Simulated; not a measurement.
# CdSe2: what a guessed cell relaxes into, part 2 of 3

The task: take a trial cell of CdSe2 to zero force and stress.

DFT PBE, scalar-relativistic, plane waves, PAW.

## 4. Final relaxation

The end of the coarse run is made exact in the group found at a tolerance of 0.06 Å and reduced to its primitive cell.

input.yaml

```yaml
crystal:
  lattice:
    - [3.7073032773, 0.0, 0.0]
    - [0.0, 3.7073032773, 0.0]
    - [0.0, 0.0, 5.4784697253]
  atoms:
    - { symbol: Cd, position: [0.0, 0.0, 0.0] }
    - { symbol: Se, position: [0.5, 0.5, 0.2641746133] }
    - { symbol: Se, position: [0.5, 0.5, 0.7358253867] }
basis:
  ecutwfc: 420
kpoints:
  mp_grid: { grid: [12, 12, 8] }
hamiltonian:
  xc: pbe
scf:
  occupations: { method: gaussian, width: 0.1 }
output:
  forces: true
  stress: true
  eigenvalues: true
  write_density: true
  write_potential: true
  elf: true
  volumetric_format: npy
relax:
  adjacent_minimum: "off"
  f_tol: 0.01
  max_steps: 80
  cell: { stress_tol: 0.05 }
```

Started as:

```bash
$ dft run input.yaml --threads 1 --pin off --max-ram 2048MiB --backend cpu --events-out ev --progress --plain --runs-dir out
```

The program printed:

```text
Warning: RAYON_NUM_THREADS=1 ignored (pool sized by the plan → 1); use --threads N
Engine: dft, aarch64-unknown-linux-gnu
Pseudopotentials: kind: paw
Pseudopotential: Cd, paw, valence charge 20, recommended cutoff 420 eV (normal), Cd.paw
Pseudopotential: Se, paw, valence charge 16, recommended cutoff 420 eV (normal), Se.paw
Functional definition: PBE
  parameter kappa = 0.804
  parameter beta = 0.06672455060314922
  exchange = pbe_x(kappa = kappa, mu = beta*pi^2/3)
  correlation = pbe_c(beta = beta)
Crystal: 3 atoms, lattice volume = 75.297 Å³
Basis set: ecut = 420 eV, 1475 PW (Γ), exchange–correlation on 50×50×80 points (8 copies of the dense FFT grid, shifted against one another)
Bands: 32, of which v1, the nominal top of the filled ones, is band 26 counted from 1 (25 counted from 0)
Symmetry: 16 space group operations
Space group: P4/mmm (ITA 123), of the structure as read, at distance tolerance 4.2e-5 Å
k-points: 140 of 1152
Non-local potential: Cd, projectors of the file, l = 0: 3, l = 1: 2, l = 2: 2, l = 3: 1
Non-local potential: Se, projectors of the file, l = 0: 2, l = 1: 2, l = 2: 3, l = 3: 1
PAW form: soft (Blöchl's): semilocal exchange-correlation on the pseudo side does not see the compensation charge
PAW one-centre angular grid: Cd, 590 points (default); XC on 64 Gauss nodes
PAW one-centre angular grid: Se, 590 points (default); XC on 64 Gauss nodes
Initial density: superposition of atomic densities (neutral atoms: chi_scale 0, normalization atom), corrected by the library's trained network
Initial wavefunctions: pseudopotential atomic-orbital guess
Functional: x = pbe(κ = 0.804, μ = 0.2195149727645171), c = pbe(β = 0.06672455060314922)
SCF iter   1: F=—  HF=-19192.742702 eV  |F-HF|=—  |Δ(HF+E_count)|=         —  Δρ=2.32e-3  dr2=5.83e-3  ethr=1.77e-3  ⟨swp⟩=5.5  Hψ=16411  notcnv=0  defer=21
preconditioner: auto → LDOS  [metal: Δε(μ)=0.011 eV  Ē_g=11.595 eV  σ=0.100 eV  W_gap=0.06  n_scr=20 (ndim 8)  ℏωp=21.0 eV  f_vac=0.103  D(μ)=1.84/eV (n_scr^D=14)  β→1.0]
SCF iter   2: F=—  HF=-19192.743737 eV  |F-HF|=—  |Δ(HF+E_count)|=   1.03e-3  Δρ=1.33e-3  dr2=2.73e-3  ethr=1.12e-5  ⟨swp⟩=2.0  Hψ=7742  notcnv=0  defer=113
SCF iter   3: F=—  HF=-19192.743132 eV  |F-HF|=—  |Δ(HF+E_count)|=   6.04e-4  Δρ=3.27e-4  dr2=1.71e-4  ethr=5.25e-6  ⟨swp⟩=2.6  Hψ=6863  notcnv=0  defer=113
SCF iter   4: F=—  HF=-19192.743111 eV  |F-HF|=—  |Δ(HF+E_count)|=   2.14e-5  Δρ=6.85e-5  dr2=3.41e-6  ethr=3.29e-7  ⟨swp⟩=2.0  Hψ=5625  notcnv=0  defer=113
SCF iter   5: F=—  HF=-19192.743178 eV  |F-HF|=—  |Δ(HF+E_count)|=   6.70e-5  Δρ=3.43e-5  dr2=6.04e-7  ethr=6.57e-9  ⟨swp⟩=2.0  Hψ=7967  notcnv=0  defer=113
SCF iter   6: F=-19192.743178 eV  HF=-19192.743178 eV  |F-HF|=1.65e-8  |Δ(HF+E_count)|=   1.10e-7  Δρ=4.37e-6  dr2=7.61e-9  ethr=1.92e-10  ⟨swp⟩=10.1  Hψ=32041  notcnv=0
SCF 1 converged in 6 iterations: F = -19192.743178 eV  dr2 = 7.61e-9
relax step   1: F+E_penalty+E_count = -19192.74317801 eV  Δ(F+E_penalty+E_count) = +0.000e0 eV  max|allowed force component| = 2.514e-1 eV/Å  Δτ_max = 0.0000 Å  P = -0.007 GPa  Ω = 75.297 Å³  (6 SCF iters, dr2 threshold 1.00e-7 eV, accepted)
Crystal: 3 atoms, lattice volume = 75.784 Å³
Initial density: handed on by an earlier stage of this run
Initial wavefunctions: those handed on with the density
iter 1 solved again at ethr=2.31e-6 eV; its pass at ethr=3.10e-3 eV (dr2=1.20e-3 eV) is discarded
SCF iter   1: F=—  HF=-19192.755071 eV  |F-HF|=—  |Δ(HF+E_count)|=         —  Δρ=1.34e-3  dr2=9.82e-4  ethr=2.31e-6  ⟨swp⟩=2.0  Hψ=23091  notcnv=0
preconditioner: auto → LDOS  [metal: Δε(μ)=0.013 eV  Ē_g=11.566 eV  σ=0.100 eV  W_gap=0.07  n_scr=20 (ndim 8)  ℏωp=20.9 eV  f_vac=0.100  D(μ)=1.67/eV (n_scr^D=6)  β→1.0]
SCF iter   2: F=—  HF=-19192.755017 eV  |F-HF|=—  |Δ(HF+E_count)|=   5.36e-5  Δρ=6.68e-4  dr2=5.95e-4  ethr=1.89e-6  ⟨swp⟩=2.0  Hψ=7789  notcnv=0
SCF iter   3: F=—  HF=-19192.754836 eV  |F-HF|=—  |Δ(HF+E_count)|=   1.81e-4  Δρ=1.42e-4  dr2=2.12e-5  ethr=1.14e-6  ⟨swp⟩=2.0  Hψ=6168  notcnv=0
SCF iter   4: F=—  HF=-19192.754899 eV  |F-HF|=—  |Δ(HF+E_count)|=   6.30e-5  Δρ=3.14e-5  dr2=3.75e-7  ethr=4.07e-8  ⟨swp⟩=2.9  Hψ=7274  notcnv=0
SCF iter   5: F=-19192.754900 eV  HF=-19192.754900 eV  |F-HF|=7.18e-8  |Δ(HF+E_count)|=   5.38e-7  Δρ=1.34e-5  dr2=9.76e-8  ethr=5.77e-10  ⟨swp⟩=8.9  Hψ=33433  notcnv=0
SCF 2 converged in 5 iterations: F = -19192.754900 eV  dr2 = 9.76e-8
  Residual-converged pass: ⟨swp⟩=1.0  Hψ=5040  notcnv=0  max |occ|·‖R‖ = 7.0e-9 eV (tolerance 1.0e-8 eV)  dr2=9.76e-8  dr2_onsite=2.41e-8  max |Δocc| = 3.4e-11
relax step   2: F+E_penalty+E_count = -19192.75489965 eV  Δ(F+E_penalty+E_count) = -1.172e-2 eV  max|allowed force component| = 9.932e-2 eV/Å  Δτ_max = 0.0152 Å  P = -0.187 GPa  Ω = 75.784 Å³  energy of the carried Pulay correction = -7.826e-5 eV  (5 SCF iters, dr2 threshold 3.00e-7 eV, accepted)
Crystal: 3 atoms, lattice volume = 75.375 Å³
Basis set: ecut = 420 eV, 1465 PW (Γ), exchange–correlation on 50×50×80 points (8 copies of the dense FFT grid, shifted against one another)
iter 1 solved again at ethr=2.02e-6 eV; its pass at ethr=3.10e-3 eV (dr2=1.05e-3 eV) is discarded
SCF iter   1: F=—  HF=-19192.756142 eV  |F-HF|=—  |Δ(HF+E_count)|=         —  Δρ=1.04e-3  dr2=7.62e-4  ethr=2.02e-6  ⟨swp⟩=2.0  Hψ=24116  notcnv=0
preconditioner: auto → LDOS  [metal: Δε(μ)=0.012 eV  Ē_g=11.606 eV  σ=0.100 eV  W_gap=0.06  n_scr=20 (ndim 8)  ℏωp=21.0 eV  f_vac=0.098  D(μ)=1.50/eV (n_scr^D=6)  β→1.0]
SCF iter   2: F=—  HF=-19192.756124 eV  |F-HF|=—  |Δ(HF+E_count)|=   1.85e-5  Δρ=6.18e-4  dr2=4.48e-4  ethr=1.46e-6  ⟨swp⟩=2.0  Hψ=7584  notcnv=0
SCF iter   3: F=—  HF=-19192.755989 eV  |F-HF|=—  |Δ(HF+E_count)|=   1.35e-4  Δρ=1.32e-4  dr2=1.99e-5  ethr=8.61e-7  ⟨swp⟩=2.7  Hψ=7571  notcnv=0
SCF iter   4: F=—  HF=-19192.756039 eV  |F-HF|=—  |Δ(HF+E_count)|=   5.00e-5  Δρ=2.42e-5  dr2=3.10e-7  ethr=3.82e-8  ⟨swp⟩=2.9  Hψ=7538  notcnv=0
SCF iter   5: F=-19192.756039 eV  HF=-19192.756039 eV  |F-HF|=3.29e-8  |Δ(HF+E_count)|=   2.59e-7  Δρ=1.09e-5  dr2=5.85e-8  ethr=5.77e-10  ⟨swp⟩=9.0  Hψ=32819  notcnv=0
SCF 3 converged in 5 iterations: F = -19192.756039 eV  dr2 = 5.85e-8
  Residual-converged pass: ⟨swp⟩=1.0  Hψ=5041  notcnv=0  max |occ|·‖R‖ = 7.1e-9 eV (tolerance 1.0e-8 eV)  dr2=5.85e-8  dr2_onsite=5.70e-9  max |Δocc| = 3.3e-11
relax step   3: F+E_penalty+E_count = -19192.75603933 eV  Δ(F+E_penalty+E_count) = -1.140e-3 eV  max|allowed force component| = 3.392e-2 eV/Å  Δτ_max = 0.0077 Å  P = +0.392 GPa  Ω = 75.375 Å³  energy of the carried Pulay correction = -1.263e-5 eV  (5 SCF iters, dr2 threshold 3.00e-7 eV, accepted)
Crystal: 3 atoms, lattice volume = 75.836 Å³
iter 1 solved again at ethr=5.11e-7 eV; its pass at ethr=3.10e-3 eV (dr2=2.66e-4 eV) is discarded
SCF iter   1: F=—  HF=-19192.757184 eV  |F-HF|=—  |Δ(HF+E_count)|=         —  Δρ=3.98e-4  dr2=1.65e-4  ethr=5.11e-7  ⟨swp⟩=3.0  Hψ=23497  notcnv=0
preconditioner: auto → LDOS  [metal: Δε(μ)=0.009 eV  Ē_g=11.564 eV  σ=0.100 eV  W_gap=0.05  n_scr=20 (ndim 8)  ℏωp=20.9 eV  f_vac=0.100  D(μ)=1.58/eV (n_scr^D=6)  β→1.0]
SCF iter   2: F=—  HF=-19192.757207 eV  |F-HF|=—  |Δ(HF+E_count)|=   2.34e-5  Δρ=2.92e-4  dr2=6.10e-5  ethr=3.17e-7  ⟨swp⟩=2.0  Hψ=8001  notcnv=0
SCF iter   3: F=—  HF=-19192.757189 eV  |F-HF|=—  |Δ(HF+E_count)|=   1.82e-5  Δρ=8.25e-5  dr2=4.47e-6  ethr=1.17e-7  ⟨swp⟩=2.0  Hψ=8137  notcnv=0
SCF iter   4: F=-19192.757188 eV  HF=-19192.757188 eV  |F-HF|=3.50e-8  |Δ(HF+E_count)|=   1.41e-6  Δρ=9.67e-6  dr2=5.97e-8  ethr=5.77e-10  ⟨swp⟩=6.5  Hψ=32056  notcnv=0
SCF 4 converged in 4 iterations: F = -19192.757188 eV  dr2 = 5.97e-8
relax step   4: F+E_penalty+E_count = -19192.75718777 eV  Δ(F+E_penalty+E_count) = -1.148e-3 eV  max|allowed force component| = 4.440e-3 eV/Å  Δτ_max = 0.0004 Å  P = -0.063 GPa  Ω = 75.836 Å³  energy of the carried Pulay correction = -8.665e-5 eV  (4 SCF iters, dr2 threshold 3.00e-7 eV, accepted)
Crystal: 3 atoms, lattice volume = 75.758 Å³
iter 1 solved again at ethr=8.08e-9 eV; its pass at ethr=3.10e-3 eV (dr2=4.20e-6 eV) is discarded
SCF iter   1: F=—  HF=-19192.757182 eV  |F-HF|=—  |Δ(HF+E_count)|=         —  Δρ=6.06e-5  dr2=2.92e-6  ethr=8.08e-9  ⟨swp⟩=3.1  Hψ=23103  notcnv=0
preconditioner: auto → LDOS  [metal: Δε(μ)=0.006 eV  Ē_g=11.575 eV  σ=0.100 eV  W_gap=0.04  n_scr=20 (ndim 8)  ℏωp=20.9 eV  f_vac=0.100  D(μ)=1.56/eV (n_scr^D=6)  β→1.0]
SCF iter   2: F=—  HF=-19192.757228 eV  |F-HF|=—  |Δ(HF+E_count)|=   4.65e-5  Δρ=4.73e-5  dr2=2.27e-6  ethr=5.62e-9  ⟨swp⟩=2.0  Hψ=8015  notcnv=0
SCF iter   3: F=—  HF=-19192.757227 eV  |F-HF|=—  |Δ(HF+E_count)|=   7.51e-7  Δρ=6.37e-6  dr2=3.68e-8  ethr=4.37e-9  ⟨swp⟩=2.3  Hψ=6624  notcnv=0
SCF iter   4: F=-19192.757227 eV  HF=-19192.757227 eV  |F-HF|=4.95e-10  |Δ(HF+E_count)|=   3.96e-9  Δρ=1.24e-6  dr2=7.37e-10  ethr=5.78e-11  ⟨swp⟩=7.9  Hψ=28728  notcnv=0
SCF 5 converged in 4 iterations: F = -19192.757227 eV  dr2 = 7.37e-10
relax step   5: F+E_penalty+E_count = -19192.75722725 eV  Δ(F+E_penalty+E_count) = -3.948e-5 eV  max|allowed force component| = 1.310e-3 eV/Å  Δτ_max = 0.0010 Å  P = +0.001 GPa  Ω = 75.758 Å³  energy of the carried Pulay correction = -7.418e-5 eV  (4 SCF iters, dr2 threshold 3.01e-8 eV, accepted)
Basis set: ecut = 420 eV, 1475 PW (Γ), exchange–correlation on 54×54×80 points (8 copies of the dense FFT grid, shifted against one another)
Initial wavefunctions: pseudopotential atomic-orbital guess (no wavefunctions were taken with the density)
iter 1 solved again at ethr=7.81e-8 eV; its pass at ethr=3.10e-3 eV (dr2=4.06e-5 eV) is discarded
SCF iter   1: F=—  HF=-19192.755006 eV  |F-HF|=—  |Δ(HF+E_count)|=         —  Δρ=3.34e-4  dr2=2.25e-6  ethr=7.81e-8  ⟨swp⟩=3.0  Hψ=27307  notcnv=0
preconditioner: auto → LDOS  [metal: Δε(μ)=0.006 eV  Ē_g=11.576 eV  σ=0.100 eV  W_gap=0.04  n_scr=20 (ndim 8)  ℏωp=20.9 eV  f_vac=0.101  D(μ)=1.56/eV (n_scr^D=6)  β→1.0]
SCF iter   2: F=—  HF=-19192.757279 eV  |F-HF|=—  |Δ(HF+E_count)|=   2.27e-3  Δρ=1.40e-5  dr2=4.27e-7  ethr=4.32e-9  ⟨swp⟩=2.9  Hψ=6355  notcnv=0
SCF iter   3: F=—  HF=-19192.757279 eV  |F-HF|=—  |Δ(HF+E_count)|=   7.43e-8  Δρ=7.57e-6  dr2=5.91e-8  ethr=8.20e-10  ⟨swp⟩=2.0  Hψ=6162  notcnv=0
SCF iter   4: F=—  HF=-19192.757279 eV  |F-HF|=—  |Δ(HF+E_count)|=   3.25e-7  Δρ=3.91e-6  dr2=2.77e-8  ethr=1.14e-10  ⟨swp⟩=2.0  Hψ=7599  notcnv=0
SCF iter   5: F=—  HF=-19192.757279 eV  |F-HF|=—  |Δ(HF+E_count)|=   1.37e-8  Δρ=4.13e-7  dr2=1.45e-10  ethr=5.33e-11  ⟨swp⟩=2.5  Hψ=6677  notcnv=0
SCF iter   6: F=—  HF=-19192.757279 eV  |F-HF|=—  |Δ(HF+E_count)|=  1.86e-10  Δρ=2.54e-7  dr2=3.39e-11  ethr=1.00e-12  ⟨swp⟩=6.0  Hψ=20480  notcnv=0
SCF iter   7: F=-19192.757279 eV  HF=-19192.757279 eV  |F-HF|=0.00e0  |Δ(HF+E_count)|=  7.28e-12  Δρ=3.07e-8  dr2=4.83e-13  ethr=1.00e-12  ⟨swp⟩=5.0  Hψ=18947  notcnv=0
SCF 6 converged in 7 iterations: F = -19192.757279 eV  dr2 = 4.83e-13
relax step   6: F+E_penalty+E_count = -19192.75727926 eV  Δ(F+E_penalty+E_count) = -5.201e-5 eV  max|allowed force component| = 1.355e-3 eV/Å  Δτ_max = 0.0000 Å  P = -0.000 GPa  Ω = 75.758 Å³  stress off target by 2.04e-3 GPa  SCF on the basis re-selected at this cell (its energy is not comparable with the rows above)  (7 SCF iters)
basis re-selected at this cell: Δ(F+E_penalty+E_count) = -5.201e-5 eV, ΔP = -0.001 GPa vs the last step (what re-selecting the basis moved, of the pressure what is left beyond the Pulay correction that the steps carried, after the strain that the cell walked since its last selection, with what the two solves' SCF thresholds leave and, on support functions, any second-order correction that the steps lacked; it is no measure of the basis error at this ecutwfc). The dense FFT grid was sized anew with the basis: this SCF ran on 27×27×40 points, the steps before it on 25×25×40, so part of this shift can come from that change (see relax.cell in the input reference). This SCF's stress stands 2.04e-3 GPa from its target on what of the cell is left free (relax.cell.stress_tol is 5.00e-2 GPa) and its largest allowed force component is 1.35e-3 eV/Å (relax.f_tol is 1.00e-2 eV/Å): within both
SCF converged after 7 iterations
Free energy (F): -19192.757279 eV
Harris-Foulkes:  -19192.757279 eV  (|F-HF|=0.00e0)
Internal energy: -19192.749456 eV  (E = F + TS)
E sigma→0 (E₀):  -19192.753367 eV
Entropy (-TS):   -0.007824 eV (-2.608 meV/atom)
Fermi energy:    9.083520 eV
--- Per-component energies (eV) ---
  E_band       = -1234.554158
  E_kinetic    = 739.269658
  E_local      = -8410.355853  (includes V_loc(G=0)·N_el)
  E_nonlocal   = -1155.634298
  E_hartree    = 4056.958925
  E_xc         = -383.558558
  E_vxc        = -415.813633  (∫ρ·V_xc dr)
  E_paw        = -7907.773567  (= ΣΔE_a)
  E_vpaw       = -105.936715  (= ΣTr[D̂ρ^β])
  E_aug_tail   = -0.001202  (compensation charges beyond the density's cutoff)
  E_ewald      = -6131.654560
  E_smearing   = -0.007824  (= −TS)
  E_closure    = -0.000000  (closes the sum)
  Σ components = -19192.757279   (vs F -19192.757279, Δ=0.00e0)
--- Forces (eV/Å), atoms counted from 1 ---
  atom   1  Cd    -0.00000000     0.00000000     0.00000000
  atom   2  Se    -0.00000000    -0.00000000     0.00135451
  atom   3  Se     0.00000000     0.00000000    -0.00135451
  max |Σ_I F_I| component: 2.17e-19 eV/Å
--- Stress (GPa, compression-positive) ---
        0.000782      -0.000000      -0.000000
       -0.000000       0.000782      -0.000000
       -0.000000      -0.000000      -0.002041
  P = ⅓ Tr σ = -0.0002 GPa (-0.002 kbar)
--- Band table (eV; the first three rows and the last of 140) ---
  k-point 0: bands = ["-93.3867", "-54.4589", "-54.4589", "-54.4515", "-38.8881", "-38.8317", "-38.8146", "-38.8146", "-38.7986", "-38.7986", "-38.6555", "-38.6553", "-38.6541", "-38.6538", "-5.4818", "-2.3797", "0.4668", "0.4869", "0.7039", "0.7039", "0.7330", "2.7822", "6.8526", "6.8526", "8.9770", "9.6192", "9.6192", "12.9773", "14.0581", "14.6978", "15.8547", "16.1164"]
  k-point 1: bands = ["-93.3867", "-54.4589", "-54.4589", "-54.4515", "-38.8869", "-38.8329", "-38.8142", "-38.8142", "-38.7989", "-38.7989", "-38.6555", "-38.6553", "-38.6541", "-38.6539", "-5.4138", "-2.6143", "0.4870", "0.5225", "0.7026", "0.7026", "0.7330", "3.1065", "6.9258", "6.9258", "8.9804", "9.4482", "9.4482", "12.2578", "13.6304", "14.7612", "16.3901", "16.3901"]
  k-point 2: bands = ["-93.3867", "-54.4589", "-54.4589", "-54.4515", "-38.8837", "-38.8360", "-38.8134", "-38.8134", "-38.7997", "-38.7997", "-38.6554", "-38.6552", "-38.6542", "-38.6539", "-5.2134", "-3.1469", "0.4874", "0.6056", "0.6994", "0.6994", "0.7331", "3.9880", "7.1418", "7.1418", "8.8663", "9.0186", "9.0186", "10.9900", "12.8687", "14.9514", "16.8977", "17.0973"]
  k-point 139: bands = ["-93.3866", "-54.4602", "-54.4602", "-54.4514", "-38.8781", "-38.8410", "-38.8122", "-38.8122", "-38.8012", "-38.8012", "-38.6556", "-38.6546", "-38.6541", "-38.6531", "-3.9824", "-3.3543", "0.5042", "0.5042", "0.8096", "0.8980", "1.0244", "5.4020", "5.4020", "6.2162", "6.2162", "7.1419", "8.3578", "9.0214", "11.6078", "15.5679", "15.5679", "18.5836"]
--- Relaxed structure (5 steps of the walk, 5 accepted, 1 SCFs on fresh bases) ---
  F+E_penalty+E_count = -19192.75727926 eV   max|allowed force component| = 1.355e-3 eV/Å   (the final SCF, on the basis selected at the relaxed cell)
  cell:  # Å, volume = 75.7581 Å³
    - [3.746412185128367, 1.606313738993742e-33, 1.8599422240980173e-33]
    - [1.7753993957299253e-33, 3.746412185128367, 8.454282836809168e-34]
    - [3.31073025677665e-33, 1.2493321723685472e-33, 5.397567240718906]
  atoms:
    - { symbol: Cd, position: [-1.5032456084335261e-33, 6.952827485860222e-35, -1.0554793357505891e-19] }
    - { symbol: Se, position: [0.5, 0.5, 0.2682566814012193] }
    - { symbol: Se, position: [0.5, 0.5, 0.7317433185987807] }
```

It took 3.5 min on 1 thread of Arm Neoverse N1, shared host; peak memory 0.53 GiB.

The steps of the relaxation:

```
step  E - E(step 1) (eV/cell)  largest force component (eV/Å)  pressure (GPa)  volume (Å³)
   1                   0.0000                          0.2514           -0.01        75.30
   2                  -0.0117                          0.0993           -0.19        75.78
   3                  -0.0129                          0.0339            0.39        75.37
   4                  -0.0140                          0.0044           -0.06        75.84
   5                  -0.0140                          0.0013            0.00        75.76
   6                  -0.0141                          0.0014            0.00        75.76
```

Step 1 is the start. Step 6 repeats the geometry before it on a plane-wave basis chosen anew for that cell, so its energy need not be comparable with the rows above.

|  | before | after | change |
| --- | --- | --- | --- |
| a (Å) | 3.707 | 3.746 | +1.1 % |
| b (Å) | 3.707 | 3.746 | +1.1 % |
| c (Å) | 5.478 | 5.398 | -1.5 % |
| volume (Å³/atom) | 25.10 | 25.25 | +0.6 % |
| shortest distance (Å) | 2.584 | 2.502 | -3.2 % |
| space group (0.01 Å) | P4/mmm | P4/mmm | same |

The run keeps the 16 symmetry operations of the start, so it could not have lowered the symmetry.

Density in a lattice plane of the grid's cell (edges 3.75 and 5.40 Å, at 0.500 of the third edge), which holds Se.

Values in e/Å³, 12 rows by 8 columns:
```
 0.07  0.09  0.20  0.38  0.49  0.38  0.20  0.09
 0.07  0.14  0.43  1.59  4.61  1.59  0.43  0.14
 0.06  0.17  0.65  6.77 33.21  6.77  0.65  0.17
 0.05  0.13  0.51  3.35 13.01  3.35  0.51  0.13
 0.04  0.08  0.25  0.64  1.02  0.64  0.25  0.08
 0.03  0.05  0.16  0.37  0.50  0.37  0.16  0.05
 0.04  0.08  0.25  0.64  1.02  0.64  0.25  0.08
 0.05  0.13  0.51  3.35 13.01  3.35  0.51  0.13
 0.06  0.17  0.65  6.77 33.21  6.77  0.65  0.17
 0.07  0.14  0.43  1.59  4.61  1.59  0.43  0.14
 0.07  0.09  0.20  0.38  0.49  0.38  0.20  0.09
 0.06  0.08  0.12  0.18  0.22  0.18  0.12  0.08
```
Columns run along the first of these edges and rows up along the second, over one cell in 8 and 12 even steps from the bottom left corner. Atoms in the plane (fractional): Se at (0.50, 0.27), Se at (0.50, 0.73).

ELF in the same plane.

Ten even steps from ' ' (0.02) to '@' (0.82):
```
    ..::----==========----::..  
  ..::==**##############**==::..
  ..--**%%@@@@%%##%%@@@@%%**--..
  ::++%%@@@@%%**==**%%@@@@%%++::
  ::**%%@@@@##--::--##@@@@%%**::
  ..++%%@@@@##--::--##@@@@%%++..
  ..==##@@@@%%**++**%%@@@@##==..
    --++##%%%%%%%%%%%%%%##++--  
    ..--==**##########**==--..  
      ::--==**********==--::    
    ..--==**##########**==--..  
    --++##%%%%%%%%%%%%%%##++--  
  ..==##@@@@%%**++**%%@@@@##==..
  ..++%%@@@@##--::--##@@@@%%++..
  ::**%%@@@@##--::--##@@@@%%**::
  ::++%%@@@@%%**==**%%@@@@%%++::
  ..--**%%@@@@%%##%%@@@@%%**--..
  ..::==**##############**==::..
    ..::----==========----::..  
      ....::::::::::::::....    
```
Columns run along the first of these edges and rows up along the second, over one cell in 16 and 20 even steps from the bottom left corner. Atoms in the plane (fractional): Se at (0.50, 0.27), Se at (0.50, 0.73).

Both are smooth fields of the valence electrons: close to the nuclei they are not physical.

Maxima of ELF outside the ion cores: 0.84 in the shell around Se, 0.8 Å from Se; 0.83 beside Se, off the lines to its neighbours, 0.9 Å from Se.

## 5. Variant: ecutwfc 58.8 Ry, xc_grid 2

input.yaml

```yaml
crystal:
  lattice:
    - [3.7464121851, 0.0, 0.0]
    - [0.0, 3.7464121851, 0.0]
    - [0.0, 0.0, 5.3975672407]
  atoms:
    - { symbol: Cd, position: [0.0, 0.0, 0.0] }
    - { symbol: Se, position: [0.5, 0.5, 0.2682566814] }
    - { symbol: Se, position: [0.5, 0.5, 0.7317433186] }
basis:
  ecutwfc: "58.8 Ry"
  xc_grid: 2
kpoints:
  mp_grid: { grid: [12, 12, 8] }
hamiltonian:
  xc: pbe
scf:
  occupations: { method: gaussian, width: 0.1 }
output:
  forces: true
  eigenvalues: true
  stress: true
```

Started as:

```bash
$ dft run input.yaml --threads 1 --pin off --max-ram 2048MiB --backend cpu --events-out ev --progress --plain --runs-dir out
```

The program printed (excerpt; [...] marks lines left out):

```text
Warning: RAYON_NUM_THREADS=1 ignored (pool sized by the plan → 1); use --threads N
[...]
[... 4 set-up lines as earlier in the session ...]
[...]
Crystal: 3 atoms, lattice volume = 75.758 Å³
[...]
Fermi energy:    9.083300 eV
[...]
--- Forces (eV/Å), atoms counted from 1 ---
  atom   1  Cd    -0.00000000    -0.00000000     0.00000000
  atom   2  Se     0.00000000     0.00000000     0.00125684
  atom   3  Se     0.00000000     0.00000000    -0.00125684
[...]
--- Stress (GPa, compression-positive) ---
        0.000416       0.000000       0.000000
        0.000000       0.000416       0.000000
        0.000000       0.000000      -0.005896
  P = ⅓ Tr σ = -0.0017 GPa (-0.017 kbar)
--- Band table (eV; the first three rows and the last of 140) ---
[...]
```

Run time: 68 s. Hardware: 1 thread of Arm Neoverse N1, shared host; peak memory 0.81 GiB.

| run | ending | energy change | pressure (GPa) | gap (eV) | force (eV/Å) | cycles | time |
| --- | --- | --- | --- | --- | --- | --- | --- |
| step 4 | converged | 0 | 0.0 | 0.00 | 0.00 | - | 3.5 min |
| variant | converged | -1.1 meV/atom | 0.0 | 0.00 | 0.00 | 6 | 68 s |

Changing the cutoff and numerical grids moves the energy by -1.1 meV/atom.

(Continued in part 3 of 3.)
